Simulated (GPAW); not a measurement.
Input of a GPAW 26.7.0 run:

Contents of run.py:

```python
from ase.dft.bandgap import bandgap
from ase.io import read, write
from ase.units import GPa
from gpaw import GPAW, PW, setup_paths

setup_paths.insert(0, '.')

atoms = read('POSCAR')

calc = GPAW(mode=PW(600),
            xc='PBEsol',
            kpts={'size': (10, 10, 10), 'gamma': True},
            occupations={'name': 'fermi-dirac', 'width': 0.05},
            nbands=26,
            convergence={'density': 1e-05, 'energy': 1e-05},
            maxiter=150,
            txt='gpaw.txt')
atoms.calc = calc
energy = atoms.get_potential_energy()
forces = atoms.get_forces()
stress = atoms.get_stress()
calc.write('gs.gpw')
write('result.traj', atoms)
print(f'Energy: {energy:.6f} eV')
print('Forces (eV/A):')
print(forces.round(4))
print('Stress (GPa):', (stress / GPa).round(3))
print('Fermi level:', round(calc.get_fermi_level(), 4), 'eV')
print(f'Gap: {bandgap(calc)[0]:.4f} eV, direct: {bandgap(calc, direct=True)[0]:.4f} eV')

path = atoms.cell.bandpath('GLB1,BZGX,QFP1Z,LP', npoints=100, eps=1e-4)
bs_calc = calc.fixed_density(kpts=path, symmetry='off', nbands=38,
                             convergence={'bands': 'CBM+6.0', 'eigenstates': 1e-6}, txt='bands.txt')
bs = bs_calc.band_structure()
bs.write('bs.json')
print(f'Gap on the path: {bandgap(bs_calc)[0]:.4f} eV')
```

Contents of POSCAR:

```
InPt
1.0
    1.5824430615      0.9136239275      4.3286344515
   -1.5824430615      0.9136239275      4.3286344515
    0.0000000000     -1.8272478551      4.3286344515
Pt In
1 1
Direct
    0.0000000000      0.0000000000      0.0000000000
    0.5000000000      0.5000000000      0.5000000000
```

Potentials or basis: PAW data sets generated in the run's folder for this functional, pw.

Command:

```sh
$ gpaw-setup -f PBEsol In Pt
$ OMP_NUM_THREADS=1 python run.py
```

(1) Estimate the band gap along the path.

(2) Predict the pressure.

## Answers

(1) none (metal or under the smearing width).

(2) -7.1 GPa.

Caveat: spin-orbit coupling is left out, which moves the levels of the heavy elements; the program warned that so skewed a cell can give wrong results.

The PBEsol band structure behind this (2 atoms in its input) took 2.8 min of wall time on one thread of Arm Neoverse V2. The host was shared with other jobs, which can slow a run.
